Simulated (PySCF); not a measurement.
**C₃F₆O: geometry, NMR shifts, spin-spin couplings and electronic excitations**

Aim: predict the NMR shifts, spin-spin couplings and electronic excitations of C₃F₆O (`O=C(C(F)(F)F)C(F)(F)F`).

Computed with PySCF 2.14.0, with density-fitted response routines of our own, on a single molecule in the gas phase. Atoms are numbered from 0 throughout.

**The experiment to reproduce.**

From University of Colorado NMR facility, 19F NMR Reference Standards: ¹⁹F shift of F3, F4, F5, F7, F8, F9 against CFCl3 (phase not stated) -84.6 ppm.

How close the calculation comes is told below.

**1. Starting geometry**

10 atoms, charge 0, multiplicity 1; geometry from: GFN2-xTB.

Bonds of the start (Å): O0–C1 1.18, C1–C2 1.56, C2–F3 1.33, C2–F4 1.33, C2–F5 1.33, C1–C6 1.56, C6–F7 1.33, C6–F8 1.33, C6–F9 1.33.

**2. Optimising the geometry at PBE0-D3(BJ)/def2-SVP**

What the job is given:

```
{"job": {"xc": "PBE0", "basis": "def2-SVP", "d3": "d3bj", "grid": 1, "kind": "geom"}, "charge": 0, "multiplicity": 1}
O      0.160697    -0.428941     1.853099
C      0.061598    -0.162492     0.703115
C      1.283313     0.136397    -0.219523
F      2.349293     0.460327     0.499791
F      1.581647    -0.945739    -0.941365
F      1.027982     1.135888    -1.061078
C     -1.304014    -0.074866    -0.046125
F     -1.676803     1.201277    -0.162571
F     -2.249194    -0.722664     0.621486
F     -1.225637    -0.594532    -1.269357
```

The program printed:

```text
step   0  E = -787.22699571  max force = 0.021014
step   1  E = -787.22397795  max force = 0.026550
step   2  E = -787.22687898  max force = 0.017193
step   3  E = -787.22799931  max force = 0.004450
step   4  E = -787.22826377  max force = 0.002149
step   5  E = -787.22830061  max force = 0.000918
step   6  E = -787.22830750  max force = 0.000210
optimisation converged
```

It took 60 s on 1 thread, shared host.

Relaxation path: (the energy doesn't fall at every step)

| step | energy from step 0 (eV) | largest force component (eV/Å) |
| --- | --- | --- |
| 0 | 0.0000 | 1.0806 |
| 1 | 0.0821 | 1.3653 |
| 2 | 0.0032 | 0.8841 |
| 3 | -0.0273 | 0.2288 |
| 4 | -0.0345 | 0.1105 |
| 5 | -0.0355 | 0.0472 |
| 6 | -0.0357 | 0.0108 |

Distances of close pairs at the start and the end, largest changes first:

| bond | before (Å) | after (Å) | change (Å) |
| --- | --- | --- | --- |
| C1–C2 | 1.560 | 1.546 | -0.014 |
| C1–C6 | 1.560 | 1.547 | -0.013 |
| C2–F3 | 1.326 | 1.317 | -0.009 |
| C6–F8 | 1.326 | 1.318 | -0.008 |
| O0–C1 | 1.185 | 1.190 | +0.006 |
| C2–F4 | 1.335 | 1.329 | -0.005 |
| C6–F7 | 1.335 | 1.329 | -0.005 |
| C6–F9 | 1.331 | 1.329 | -0.002 |

The next job starts from the end point, and lists it.

| at the end point | value |
| --- | --- |
| rotational constants (GHz, main isotopes) | 2.194, 1.045, 0.942 |
| dipole moment (D) | 0.46 |

**3. Shielding tensors: PBE0/pcSseg-1**

What the job is given:

```
{"job": {"kind": "nmr", "xc": "PBE0", "basis": "pcSseg-1"}, "charge": 0, "multiplicity": 1}
O      1.663316     0.148888     0.835596
C      0.606375     0.048216     0.297779
C      0.475430     0.032901    -1.242770
F      1.597048     0.445521    -1.796852
F      0.216669    -1.204126    -1.654204
F     -0.520070     0.826652    -1.626322
C     -0.705870    -0.057752     1.109688
F     -1.281145     1.139278     1.163222
F     -0.445325    -0.466524     2.335555
F     -1.549574    -0.909064     0.535670
```

Method: GIAO PBE0/pcSseg-1 NMR shielding, non-relativistic, gas phase.

The program printed:

```text
coarse grid: 10864 points
cycle   1  E = -787.2870831853  dE =  2.102e+00  |g| = 1.451e+00  |ddm| = 2.972e+00
cycle   2  E = -786.2663788901  dE =  1.021e+00  |g| = 2.857e+00  |ddm| = 2.552e+00
cycle   3  E = -787.6319348002  dE = -1.366e+00  |g| = 3.580e-01  |ddm| = 1.989e+00
cycle   4  E = -787.6508136572  dE = -1.888e-02  |g| = 1.559e-01  |ddm| = 3.086e-01
cycle   5  E = -787.6547711392  dE = -3.957e-03  |g| = 1.945e-02  |ddm| = 1.064e-01
cycle   6  E = -787.6548368059  dE = -6.567e-05  |g| = 6.123e-03  |ddm| = 1.389e-02
cycle   7  E = -787.6548439082  dE = -7.102e-06  |g| = 1.321e-03  |ddm| = 5.804e-03
final grid: 114456 points
cycle   8  E = -787.7610993138  dE = -3.500e-05  |g| = 1.248e-02  |ddm| = 2.225e-02
cycle   9  E = -787.7610101064  dE =  8.921e-05  |g| = 2.565e-02  |ddm| = 2.244e-02
cycle  10  E = -787.7611261853  dE = -1.161e-04  |g| = 1.410e-03  |ddm| = 1.600e-02
cycle  11  E = -787.7611264928  dE = -3.075e-07  |g| = 2.318e-04  |ddm| = 8.992e-04
cycle  12  E = -787.7611265001  dE = -7.277e-09  |g| = 5.179e-05  |ddm| = 1.496e-04
cycle  13  E = -787.7611265005  dE = -4.134e-10  |g| = 2.167e-05  |ddm| = 3.946e-05
converged SCF energy = -787.7611265005

GIAO shielding tensors (ppm)
atom      isotropic    diamagn.    paramagn.     s11        s22        s33       span
  0 O     -355.999     396.067    -752.066   -954.769   -495.244    382.017   1336.787
  1 C        0.497     253.303    -252.806   -103.983     25.335     80.138    184.122
  2 C       64.877     242.879    -178.001     45.622     62.369     86.641     41.020
  3 F      273.175     468.734    -195.558    203.029    275.699    340.798    137.769
  4 F      256.485     472.327    -215.842    178.712    259.380    331.362    152.649
  5 F      266.679     473.482    -206.803    188.995    266.640    344.402    155.407
  6 C       64.956     242.625    -177.669     45.620     62.905     86.343     40.723
  7 F      254.583     472.135    -217.552    177.734    256.299    329.718    151.984
  8 F      271.549     468.898    -197.349    201.617    271.757    341.272    139.655
  9 F      268.456     473.480    -205.024    190.843    267.098    347.428    156.585
```

Run time: 17 s. Hardware: 1 thread, shared host.

The references, computed at this level on geometries of the same kind, shield at (ppm): ¹³C TMS 184.4, ¹⁹F CFCl3 177.2, ¹⁷O H2O 334.6. Their shielding less the atom's gives the shift. The references are single molecules in the gas phase, so shifts against H2O, NH3, PH3, H3PO4 or CFCl3 are not on the usual liquid scales and can be off by tens of ppm. Atoms listed in one row are averaged.

| atoms | environment | σ (ppm) | δ (ppm) | δ scaled to CDCl3 | measured |
| --- | --- | --- | --- | --- | --- |
| C1 | ketone carbonyl carbon | 0.5 | 183.9 | 178.1 | – |
| C2, C6 | CF3 carbon | 64.9 | 119.5 | 115.5 | – |
| O0 | ketone oxygen | -356.0 | 690.6 | – | – |
| F3, F4, F5, F7, F8, F9 | fluorine of a CF3 group | 265.2 | -87.9 | – | -84.6 |

The scaled column applies a straight-line fit of computed shieldings to shifts measured in CDCl3, and one for carbons that bear F (root-mean-square error 0.21 ppm for H, 2.0 ppm for C).

Measured data from: University of Colorado NMR facility, 19F NMR Reference Standards, against CFCl3.

Charges from the same density, by scheme (e):

| atoms | Mulliken | IAO | Hirshfeld | ESP fit |
| --- | --- | --- | --- | --- |
| O0 | -0.26 | -0.29 | -0.16 | -0.32 |
| C1 | 0.04 | 0.29 | 0.12 | 0.26 |
| C2, C6 | 0.84 | 0.77 | 0.25 | 0.62 |
| F3, F4, F5, F7, F8, F9 | -0.24 | -0.26 | -0.08 | -0.19 |

Mayer bond orders: O0–C1 2.10, C1–C2 0.85, C2–F3 1.04, C2–F4 1.01, C2–F5 1.01, C1–C6 0.85, C6–F7 1.01, C6–F8 1.04, C6–F9 1.02.

**4. Spin-spin couplings: B3LYP/pcJ-1**

Settings changed since step 3:

```diff
@@ -1,2 +1,2 @@
-{"job": {"kind": "nmr", "xc": "PBE0", "basis": "pcSseg-1"}, "charge": 0, "multiplicity": 1}
+{"job": {"kind": "j", "xc": "B3LYP", "basis": "pcJ-1"}, "charge": 0, "multiplicity": 1}
 O      1.663316     0.148888     0.835596
```

Level: B3LYP/pcJ-1 indirect spin-spin coupling, non-relativistic, gas phase.

The program printed:

```text
coarse grid: 10864 points
cycle   1  E = -788.0877220747  dE =  2.042e+00  |g| = 1.540e+00  |ddm| = 3.048e+00
cycle   2  E = -786.7390607647  dE =  1.349e+00  |g| = 3.236e+00  |ddm| = 2.691e+00
cycle   3  E = -788.4550183958  dE = -1.716e+00  |g| = 4.105e-01  |ddm| = 2.118e+00
cycle   4  E = -788.4771241379  dE = -2.211e-02  |g| = 2.083e-01  |ddm| = 3.539e-01
cycle   5  E = -788.4840339004  dE = -6.910e-03  |g| = 2.455e-02  |ddm| = 1.285e-01
cycle   6  E = -788.4841427782  dE = -1.089e-04  |g| = 7.900e-03  |ddm| = 1.806e-02
cycle   7  E = -788.4841542686  dE = -1.149e-05  |g| = 1.740e-03  |ddm| = 6.367e-03
cycle   8  E = -788.4841546764  dE = -4.078e-07  |g| = 7.614e-04  |ddm| = 1.337e-03
final grid: 114456 points
cycle   9  E = -788.5827328040  dE = -2.935e-04  |g| = 8.380e-03  |ddm| = 1.700e-02
cycle  10  E = -788.5827146193  dE =  1.818e-05  |g| = 1.342e-02  |ddm| = 9.897e-03
cycle  11  E = -788.5827404568  dE = -2.584e-05  |g| = 2.336e-03  |ddm| = 7.255e-03
cycle  12  E = -788.5827412264  dE = -7.697e-07  |g| = 1.141e-03  |ddm| = 2.123e-03
cycle  13  E = -788.5827414330  dE = -2.065e-07  |g| = 1.191e-04  |ddm| = 6.910e-04
cycle  14  E = -788.5827414351  dE = -2.163e-09  |g| = 2.869e-05  |ddm| = 7.521e-05
cycle  15  E = -788.5827414352  dE = -9.777e-11  |g| = 1.125e-05  |ddm| = 1.903e-05
converged SCF energy = -788.5827414352

Indirect spin-spin couplings (Hz)
  i      j    bonds     total        FC       PSO       DSO        SD
  0 O    3 F    3     -3.601    -0.770    -1.202    -0.058    -1.572
  0 O    4 F    3      4.864    -0.925     0.042     0.118     5.629
  0 O    5 F    3     -3.399     0.390    -5.081     0.184     1.108
  0 O    7 F    3      6.174    -1.010     0.940     0.099     6.145
  0 O    8 F    3     -2.714    -0.648    -0.662    -0.054    -1.350
  0 O    9 F    3     -5.691     0.817    -6.175     0.196    -0.529
  1 C    3 F    2     38.039    34.663     1.325     0.268     1.783
  1 C    4 F    2     43.362    43.171    -0.677     0.377     0.490
  1 C    5 F    2     49.784    47.180     0.716     0.379     1.509
  1 C    7 F    2     42.533    42.884    -0.926     0.379     0.196
  1 C    8 F    2     38.283    35.060     1.166     0.273     1.784
  1 C    9 F    2     49.800    46.506     1.090     0.371     1.834
  2 C    3 F    1   -359.646  -325.061   -42.934     1.533     6.816
  2 C    4 F    1   -359.990  -334.581   -35.766     1.559     8.798
  2 C    5 F    1   -357.387  -331.896   -35.837     1.576     8.770
  2 C    7 F    3      1.107     1.168    -0.072     0.170    -0.159
  2 C    8 F    3      6.379     6.374     0.054    -0.129     0.080
  2 C    9 F    3     -3.342    -3.303    -0.409     0.380    -0.010
  3 F    4 F    2     58.340    35.019   -27.252    -0.286    50.859
  3 F    5 F    2     41.553    28.269   -34.330    -0.250    47.864
  3 F    6 C    3      6.364     6.341     0.032    -0.138     0.129
  3 F    7 F    4     -0.660     1.502    -1.709    -0.785     0.332
  3 F    8 F    4      8.396     5.149     1.154    -1.133     3.226
  3 F    9 F    4     -0.974    -0.592     0.977    -1.143    -0.215
  4 F    5 F    2    113.005    38.412    12.134    -0.129    62.589
  4 F    6 C    3      0.136     0.167    -0.105     0.193    -0.119
  4 F    7 F    4     -1.645    -5.356     2.647    -0.874     1.938
  4 F    8 F    4     -0.857     1.217    -1.771    -0.714     0.411
  4 F    9 F    4     14.116    22.653   -11.377     1.127     1.713
  5 F    6 C    3     -2.898    -2.878    -0.377     0.367    -0.010
  5 F    7 F    4      9.198    16.747    -9.972     1.017     1.406
  5 F    8 F    4     -0.854    -0.655     1.170    -1.148    -0.221
  5 F    9 F    4      6.598     4.461     0.428     0.743     0.966
  6 C    7 F    1   -359.780  -334.401   -35.743     1.556     8.808
  6 C    8 F    1   -359.880  -325.807   -42.527     1.534     6.920
  6 C    9 F    1   -358.669  -332.558   -36.298     1.579     8.609
  7 F    8 F    2     65.515    36.042   -22.421    -0.290    52.184
  7 F    9 F    2    105.822    37.838     7.017    -0.129    61.096
  8 F    9 F    2     38.874    27.491   -35.884    -0.240    47.507
```

Run time: 73 s. Hardware: 1 thread, shared host.

A choice of the couplings up to four bonds, sorted by the number of bonds, with means over like pairs; isotopes 13C, 19F, 17O:

| pair | bonds | J (Hz) | Fermi contact (Hz) |
| --- | --- | --- | --- |
| C2–F3 | 1 | -359.2 | -330.7 |
| F3–F4 | 2 | 70.5 | 33.8 |
| C1–F3 | 2 | 43.6 | 41.6 |
| C2–F7 | 3 | 1.3 | 1.3 |
| F3–F7 | 4 | 3.7 | 5.0 |

The response was solved for the nuclei of F alone, so couplings that need other nuclei can be missing.

Quadrupole couplings from the field gradients of the same density:

| atom | isotope | eQq/h (MHz) | η |
| --- | --- | --- | --- |
| O0 | 17O | 13.0 | 0.72 |

**5. Ultraviolet spectrum: CAM-B3LYP/def2-SVPD**

Settings changed since step 4:

```diff
@@ -1,2 +1,2 @@
-{"job": {"kind": "j", "xc": "B3LYP", "basis": "pcJ-1"}, "charge": 0, "multiplicity": 1}
+{"job": {"kind": "uv", "xc": "CAM-B3LYP", "basis": "def2-SVPD", "ip": true}, "charge": 0, "multiplicity": 1}
 O      1.663316     0.148888     0.835596
```

With the program's defaults for keys left out, this is: TDDFT CAM-B3LYP/def2-SVPD, vertical, gas phase, core orbitals frozen in the response.

The program printed:

```text
coarse grid: 10864 points
cycle   1  E = -787.2946470615  dE =  2.185e+00  |g| = 1.509e+00  |ddm| = 3.858e+00
cycle   2  E = -786.6633733807  dE =  6.313e-01  |g| = 2.503e+00  |ddm| = 3.578e+00
cycle   3  E = -787.7127328604  dE = -1.049e+00  |g| = 2.655e-01  |ddm| = 2.300e+00
cycle   4  E = -787.7231027824  dE = -1.037e-02  |g| = 1.229e-01  |ddm| = 3.367e-01
cycle   5  E = -787.7256252869  dE = -2.523e-03  |g| = 1.889e-02  |ddm| = 1.168e-01
cycle   6  E = -787.7256888858  dE = -6.360e-05  |g| = 5.420e-03  |ddm| = 2.433e-02
cycle   7  E = -787.7256960958  dE = -7.210e-06  |g| = 1.444e-03  |ddm| = 1.094e-02
final grid: 114456 points
cycle   8  E = -787.8347662778  dE = -3.305e-05  |g| = 5.550e-03  |ddm| = 5.924e-02
cycle   9  E = -787.8347624141  dE =  3.864e-06  |g| = 7.454e-03  |ddm| = 9.912e-03
cycle  10  E = -787.8347710407  dE = -8.627e-06  |g| = 8.330e-04  |ddm| = 5.587e-03
cycle  11  E = -787.8347711561  dE = -1.154e-07  |g| = 3.051e-04  |ddm| = 9.118e-04
cycle  12  E = -787.8347711722  dE = -1.612e-08  |g| = 6.632e-05  |ddm| = 3.089e-04
cycle  13  E = -787.8347711733  dE = -1.048e-09  |g| = 1.576e-05  |ddm| = 9.595e-05
cycle  14  E = -787.8347711734  dE = -1.378e-10  |g| = 9.016e-06  |ddm| = 3.516e-05
converged SCF energy = -787.8347711734

Static polarisability (au): isotropic 44.034, principal 38.721 45.978 47.405

Singlet excitations
state   eV       nm        f      main configurations
  1   4.1155    301.3   0.00000   H->L 0.97
  2   8.3565    148.4   0.00034   H-4->L 0.60, H-1->L 0.20, H-7->L 0.13
  3   8.5704    144.7   0.00143   H-5->L 0.85, H-14->L 0.13
  4   9.0483    137.0   0.00316   H->L+1 0.75, H->L+3 0.19
  5   9.0861    136.5   0.00144   H-2->L 0.94
  6   9.0995    136.3   0.00295   H-3->L 0.98
  7   9.3064    133.2   0.14562   H-1->L 0.71, H-4->L 0.16
  8   9.5560    129.7   0.00144   H-7->L 0.80, H-4->L 0.14
  9   9.6146    129.0   0.02506   H-6->L 0.94
 10   9.8507    125.9   0.00072   H-8->L 0.98

Triplet excitations (Tamm-Dancoff, eV): 3.4533 5.8481 7.6008 7.8846
Vertical ionisation energy (delta-SCF) = 12.1268 eV
Vertical electron affinity (delta-SCF) = 0.8119 eV
```

Run time: 2 min. Hardware: 1 thread, shared host.

The orbitals next to the gap, with their largest atomic shares:

| orbital | eV | atoms |
| --- | --- | --- |
| HOMO−3 | -14.48 | F4 21 %, F3 21 %, F5 16 % |
| HOMO−2 | -14.45 | F8 21 %, F9 19 %, F3 16 % |
| HOMO−1 | -14.36 | O0 38 %, C1 19 %, F8 12 % |
| HOMO | -11.05 | O0 53 %, C1 12 %, C6 8 % |
| LUMO | -1.85 | C1 39 %, O0 37 %, C6 4 % |
| LUMO+1 | 1.12 | C1 17 %, C2 15 %, C6 15 % |
| LUMO+2 | 1.94 | F3 15 %, F8 15 %, O0 12 % |

With each of the 10 states as a Gaussian band of 0.4 eV half-width at 1/e, the curve within the window shown has maxima at 133 nm (ε 6,700) L/(mol cm). Beyond the last state computed it falls off for lack of states. The curve at chosen wavelengths:

(nm, ε (L/mol/cm)): (122, 260), (131, 6200), (140, 1863), (150, 55), (159, 3), (168, 0), (177, 0), (186, 0), (196, 0), (205, 0), (214, 0), (223, 0), (232, 0), (242, 0), (251, 0), (260, 0), (269, 0), (278, 0), (288, 0), (297, 0), (306, 0), (315, 0), (324, 0), (334, 0), (343, 0), (352, 0)

Further results of this job:

| property | computed |
| --- | --- |
| dipole moment (D) | 0.55 |
| polarisability (Å³) | 6.53 |
| HOMO–LUMO gap (eV) | 9.20 |
| −ε(HOMO) (eV) | 11.05 |

**6. Nuclear shieldings: HF/pcSseg-2**

Settings changed since step 5:

```diff
@@ -1,2 +1,2 @@
-{"job": {"kind": "uv", "xc": "CAM-B3LYP", "basis": "def2-SVPD", "ip": true}, "charge": 0, "multiplicity": 1}
+{"job": {"kind": "nmr", "xc": "HF", "basis": "pcSseg-2", "pop": false}, "charge": 0, "multiplicity": 1}
 O      1.663316     0.148888     0.835596
```

Level: GIAO HF/pcSseg-2 NMR shielding, non-relativistic, gas phase.

The program printed:

```text
final grid: 114456 points
cycle   1  E = -784.9403090534  dE =  2.465e+00  |g| = 1.552e+00  |ddm| = 2.395e+00
cycle   2  E = -785.1575512232  dE = -2.172e-01  |g| = 1.231e+00  |ddm| = 1.317e+00
cycle   3  E = -785.3976898674  dE = -2.401e-01  |g| = 1.452e-01  |ddm| = 5.736e-01
cycle   4  E = -785.4024951657  dE = -4.805e-03  |g| = 6.227e-02  |ddm| = 9.739e-02
cycle   5  E = -785.4035173667  dE = -1.022e-03  |g| = 1.588e-02  |ddm| = 5.302e-02
cycle   6  E = -785.4036349390  dE = -1.176e-04  |g| = 7.586e-03  |ddm| = 1.560e-02
cycle   7  E = -785.4036687107  dE = -3.377e-05  |g| = 2.428e-03  |ddm| = 1.101e-02
cycle   8  E = -785.4036725548  dE = -3.844e-06  |g| = 6.539e-04  |ddm| = 3.885e-03
cycle   9  E = -785.4036728190  dE = -2.642e-07  |g| = 2.131e-04  |ddm| = 9.441e-04
cycle  10  E = -785.4036728432  dE = -2.415e-08  |g| = 6.274e-05  |ddm| = 3.038e-04
cycle  11  E = -785.4036728445  dE = -1.297e-09  |g| = 2.037e-05  |ddm| = 5.629e-05
cycle  12  E = -785.4036728446  dE = -1.296e-10  |g| = 7.147e-06  |ddm| = 1.998e-05
converged SCF energy = -785.4036728446

GIAO shielding tensors (ppm)
atom      isotropic    diamagn.    paramagn.     s11        s22        s33       span
  0 O     -379.633     392.167    -771.800   -975.462   -566.553    403.117   1378.579
  1 C        7.854     255.189    -247.335   -121.337     45.650     99.250    220.587
  2 C       84.859     238.819    -153.960     71.447     81.848    101.282     29.835
  3 F      306.393     464.598    -158.205    231.756    313.025    374.398    142.643
  4 F      297.528     467.041    -169.513    217.058    300.878    374.649    157.591
  5 F      304.870     467.873    -163.003    223.873    310.504    380.231    156.358
  6 C       84.918     238.633    -153.715     71.407     82.213    101.134     29.726
  7 F      296.157     466.953    -170.795    216.455    297.784    374.233    157.778
  8 F      305.324     464.717    -159.393    231.089    309.123    375.761    144.672
  9 F      305.629     467.904    -162.276    225.273    310.525    381.087    155.814
```

Wall time 42 s (1 thread, shared host).

Key values: δ C1 183.6, C2 106.6, O0 706.0, F3 -57.4 ppm (means over like atoms).

**7. Run by run: NMR shifts**

Shifts (ppm), means over like atoms, with basis size and wall time (the measured row can stand on another reference than the computed rows):

| run | C1 | C2 | O0 | F3 | functions | time |
| --- | --- | --- | --- | --- | --- | --- |
| PBE0/pcSseg-1 | 183.9 | 119.5 | 690.6 | -87.9 | 170 | 17 s |
| HF/pcSseg-2 | 183.6 | 106.6 | 706.0 | -57.4 | 360 | 42 s |
| measured | – | – | – | -84.6 | – | – |

Measured: University of Colorado NMR facility, 19F NMR Reference Standards.

**8. What came out**

```
                                                                 quantity                        value
                                     rotational constants (main isotopes)         2.19, 1.05, 0.94 GHz
  ¹³C shifts against TMS (PBE0/pcSseg-1, means over atoms taken as alike)             183.9, 119.5 ppm
                                   ¹⁷O shifts against H2O (PBE0/pcSseg-1)                    690.6 ppm
¹⁹F shifts against CFCl3 (PBE0/pcSseg-1, means over atoms taken as alike)                    -87.9 ppm
                                 measured, and computed on the same scale        F3 δ -84.6, -87.9 ppm
                              largest coupling of the table (B3LYP/pcJ-1)     ¹J(C,F) C2–F3, -359.2 Hz
                                     lowest singlet (CAM-B3LYP/def2-SVPD)  4.12 eV (301 nm), f = 0.000
                                 brightest single state of those computed  state 7, 9.31 eV, f = 0.146
                                                           lowest triplet                      3.45 eV
                                        vertical ionisation energy (ΔSCF)                     12.13 eV
                                        vertical electron affinity (ΔSCF)                      0.81 eV
                                                 range of the shift of F3           -87.9 to -57.4 ppm
```

Over 6 steps the energy fell by 0.036 eV; of the close pairs, C1–C2 changed most, 1.560 to 1.546 Å. C1 (ketone carbonyl carbon) lies farthest downfield among carbon, at 183.9 ppm; low-lying n→π* states of the double bond to the heteroatom give a large paramagnetic term (-253 ppm). At PBE0/pcSseg-1: Shielding is most anisotropic at O0 (span 1337 ppm, paramagnetic term -752 ppm). The one measured ¹⁹F shift is missed by -3.3 ppm (computed less measured, unscaled). Vibration, temperature and solvent are missing from the calculation, and it holds one conformer, so part of the miss against the measured shifts is not the functional's. In the run at B3LYP/pcJ-1, the largest coupling of the table is C2–F3 (mean over like pairs), -359.2 Hz, of which the Fermi-contact term gives -330.7 Hz. Density functionals describe couplings to fluorine poorly, F–F couplings above all, so those rows are rough. The orbital energy would give 11.05 eV for ionisation, ΔSCF gives 12.13 eV. Across the 2 runs the shift of F3 (with its like atoms) moves most, between -87.9 (PBE0/pcSseg-1) and -57.4 ppm (HF/pcSseg-2).
